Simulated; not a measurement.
# TiAl: a listed cell, distorted in several ways, part 2 of 2

How do energy, forces, pressure and gap of TiAl change under moves of single atoms, random distortions, further strains and shifts, distortions that keep the symmetry? Each case is one self-consistent run.

DFT PBE, scalar-relativistic, plane waves, PAW.

### Step 11. A change within the space group

Against the listed cell: strain xx, yy, zz, yz, xz, xy = -4.4, -4.4, +1.6, +0.0, +0.0, +0.0 %.

input.yaml reads:

```yaml
crystal:
  lattice:
    - [2.712657411, 0.0, 0.0]
    - [0.0, 2.712657411, 0.0]
    - [0.0, 0.0, 4.124329737]
  atoms:
    - { symbol: Ti, position: [0.0, 0.0, 0.0] }
    - { symbol: Al, position: [0.5, 0.5, 0.5] }
basis:
  ecutwfc: 420
kpoints:
  mp_grid: { grid: [14, 14, 10] }
hamiltonian:
  xc: pbe
scf:
  occupations: { method: gaussian, width: 0.1 }
output:
  forces: true
  stress: true
  eigenvalues: true
```

On the command line:

```
dft run input.yaml --threads 1 --pin off --max-ram 1331MiB --backend cpu --events-out ev --progress --plain --runs-dir out
```

Standard output, shortened:

```text
Warning: RAYON_NUM_THREADS=1 ignored (pool sized by the plan → 1); use --threads N
[...]
Pseudopotentials: kind: paw
Pseudopotential: Ti, paw, valence charge 12, recommended cutoff 420 eV (normal), Ti.paw
Pseudopotential: Al, paw, valence charge 3, recommended cutoff 420 eV (normal), Al.paw
Functional definition: PBE
[...]
Crystal: 2 atoms, lattice volume = 30.349 Å³
Basis set: ecut = 420 eV, 601 PW (Γ), exchange–correlation on 40×40×60 points (8 copies of the dense FFT grid, shifted against one another)
Bands: 12, of which v1, the nominal top of the filled ones, is band 8 counted from 1 (7 counted from 0)
Symmetry: 16 space group operations
Space group: P4/mmm (ITA 123), of the structure as read, at distance tolerance 3.1e-5 Å
k-points: 216 of 1960
[...]
SCF iter   1: F=—  HF=-3037.914299 eV  |F-HF|=—  |Δ(HF+E_count)|=         —  Δρ=5.72e-3  dr2=8.37e-3  ethr=1.77e-3  ⟨swp⟩=4.9  Hψ=13110  notcnv=0
[...]
SCF iter   6: F=-3037.912493 eV  HF=-3037.912493 eV  |F-HF|=8.64e-11  |Δ(HF+E_count)|=   1.03e-8  Δρ=1.60e-6  dr2=3.33e-10  ethr=2.85e-10  ⟨swp⟩=2.2  Hψ=8479  notcnv=0
[...]
SCF converged after 6 iterations
Free energy (F): -3037.912493 eV
[...]
E sigma→0 (E₀):  -3037.908081 eV
Entropy (-TS):   -0.008824 eV (-4.412 meV/atom)
Fermi energy:    11.902253 eV
[...]
--- Forces (eV/Å), atoms counted from 1 ---
  atom   1  Ti    -0.00000000     0.00000000     0.00000000
  atom   2  Al    -0.00000000    -0.00000000     0.00000000
[...]
--- Stress (GPa, compression-positive) ---
       10.579358       0.000000       0.000000
        0.000000      10.579358       0.000000
        0.000000       0.000000       5.183820
  P = ⅓ Tr σ = 8.7808 GPa (87.808 kbar)
--- Band table (eV; the first three rows and the last of 216) ---
  k-point 0: bands = ["-44.5509", "-20.9684", "-20.4163", "-20.4163", "2.4797", "9.7518", "10.9358", "11.0357", "14.3602", "14.3602", "15.6719", "17.9318"]
[...]
```

Run time: 9.8 s. Hardware: 1 thread of an x86-64 CPU, shared host; peak memory 0.38 GiB.

### Step 12. A run with other settings

input.yaml: that of step 11 with these lines changed.

```diff
@@ -6,3 +6,3 @@
   atoms:
-    - { symbol: Ti, position: [0.0, 0.0, 0.0] }
+    - { symbol: ti, position: [0.0, 0.0, 0.0] }
     - { symbol: Al, position: [0.5, 0.5, 0.5] }
@@ -16,5 +16,6 @@
   occupations: { method: gaussian, width: 0.1 }
+  max_iter: 80
 output:
   forces: true
+  eigenvalues: true
   stress: true
-  eigenvalues: true
```

On the command line:

```
dft run input.yaml --threads 1 --pin off --max-ram 1331MiB --backend cpu --events-out ev --progress --plain --runs-dir out
```

Standard output:

```text
Error: YAML parse error: error: line 7 column 17: `ti` is not an element symbol (H … Og, case-exact)
 --> <input>:7:17
  |
5 |     - [0.0, 0.0, 4.124329737]
6 |   atoms:
7 |     - { symbol: ti, position: [0.0, 0.0, 0.0] }
  |                 ^ `ti` is not an element symbol (H … Og, case-exact)
8 |     - { symbol: Al, position: [0.5, 0.5, 0.5] }
9 | basis:
  |
```

It took 0.07 s on 1 thread, shared host; peak memory 0.05 GiB.

### Step 13. Reading the log

Nothing was computed: the input was turned down at the start. The line that matters: «line 7 column 17: `ti` is not an element symbol (H … Og, case-exact)»

One of the atoms is labelled with something that isn't a chemical symbol in the accepted spelling.

Remedy: write the element's symbol correctly.

### Step 14. A distortion that keeps the symmetry

Against the listed cell: strain xx, yy, zz, yz, xz, xy = +1.1, +1.1, -1.9, +0.0, +0.0, +0.0 %.

input.yaml: that of step 11 with these lines changed.

```diff
@@ -2,5 +2,5 @@
   lattice:
-    - [2.712657411, 0.0, 0.0]
-    - [0.0, 2.712657411, 0.0]
-    - [0.0, 0.0, 4.124329737]
+    - [2.867602364, 0.0, 0.0]
+    - [0.0, 2.867602364, 0.0]
+    - [0.0, 0.0, 3.980678188]
   atoms:
```

On the command line:

```
dft run input.yaml --threads 1 --pin off --max-ram 1331MiB --backend cpu --events-out ev --progress --plain --runs-dir out
```

Standard output, shortened:

```text
Warning: RAYON_NUM_THREADS=1 ignored (pool sized by the plan → 1); use --threads N
[...]
[... 4 set-up lines as earlier in the session ...]
[...]
Crystal: 2 atoms, lattice volume = 32.734 Å³
Basis set: ecut = 420 eV, 641 PW (Γ), exchange–correlation on 40×40×54 points (8 copies of the dense FFT grid, shifted against one another)
Bands: 12, of which v1, the nominal top of the filled ones, is band 8 counted from 1 (7 counted from 0)
[... 1 set-up line as earlier in the session ...]
Space group: P4/mmm (ITA 123), of the structure as read, at distance tolerance 3.2e-5 Å
k-points: 216 of 1960
[...]
SCF iter   1: F=—  HF=-3037.974789 eV  |F-HF|=—  |Δ(HF+E_count)|=         —  Δρ=3.15e-3  dr2=4.16e-3  ethr=1.77e-3  ⟨swp⟩=5.0  Hψ=13093  notcnv=0
[...]
the search or the solves at the SCF's close seem to have found levels that the self-consistency loop had missed (the run counts 1). By its estimate they hold under 1e-12 electrons; where the run keeps them, the occupations were computed again with them
[...]
SCF converged after 6 iterations
Free energy (F): -3037.974206 eV
[...]
E sigma→0 (E₀):  -3037.969279 eV
Entropy (-TS):   -0.009853 eV (-4.926 meV/atom)
Fermi energy:    10.893229 eV
[...]
--- Forces (eV/Å), atoms counted from 1 ---
  atom   1  Ti    -0.00000000     0.00000000     0.00000000
  atom   2  Al     0.00000000     0.00000000     0.00000000
[...]
--- Stress (GPa, compression-positive) ---
       -1.964886       0.000000       0.000000
        0.000000      -1.964886       0.000000
        0.000000       0.000000       1.023015
  P = ⅓ Tr σ = -0.9689 GPa (-9.689 kbar)
--- Band table (eV; the first three rows and the last of 216) ---
  k-point 0: bands = ["-45.7528", "-22.1470", "-21.7527", "-21.7527", "1.8994", "9.1199", "10.0349", "10.8872", "12.9349", "12.9349", "14.0138", "17.3788"]
[...]
```

It took 15 s on 1 thread of an x86-64 CPU, shared host; peak memory 0.38 GiB.

### Step 15. Results

This closing draws on all 2 parts.

```
step                                  case  energy (meV/atom)  pressure (GPa)  largest force (eV/Å)  gap on the mesh (eV)
   2            a change within a subgroup               +0.0            -7.2                  0.45                  0.00
   6    a random distortion, cell strained             -32.6*            -6.0                  0.44                  0.00
   7       a change within the space group              -9.1*            12.9                  0.00                  0.00
  10               a single atom displaced             -59.4*            -0.5                  0.39                  0.00
  11       a change within the space group             -32.9*             8.8                  0.00                  0.00
  14  a distortion that keeps the symmetry             -63.5*            -1.0                  0.00                  0.00
```

Energies are counted from step 2, with the smearing taken to zero; a star marks another k mesh, which can shift energies by itself, so starred rows don't rank against the others. A gap of 0.00 means none on the mesh at this level.

In words: Among the distorted cells of the listed formula and level the largest force, 0.45 eV/Å, comes in step 2, shared by 2 atoms. The pressure is 12.9 GPa in the smallest cell and -7.2 GPa in the largest; between them shape and moved atoms count too. The distorted cells of the listed formula and level show no gap on the mesh.
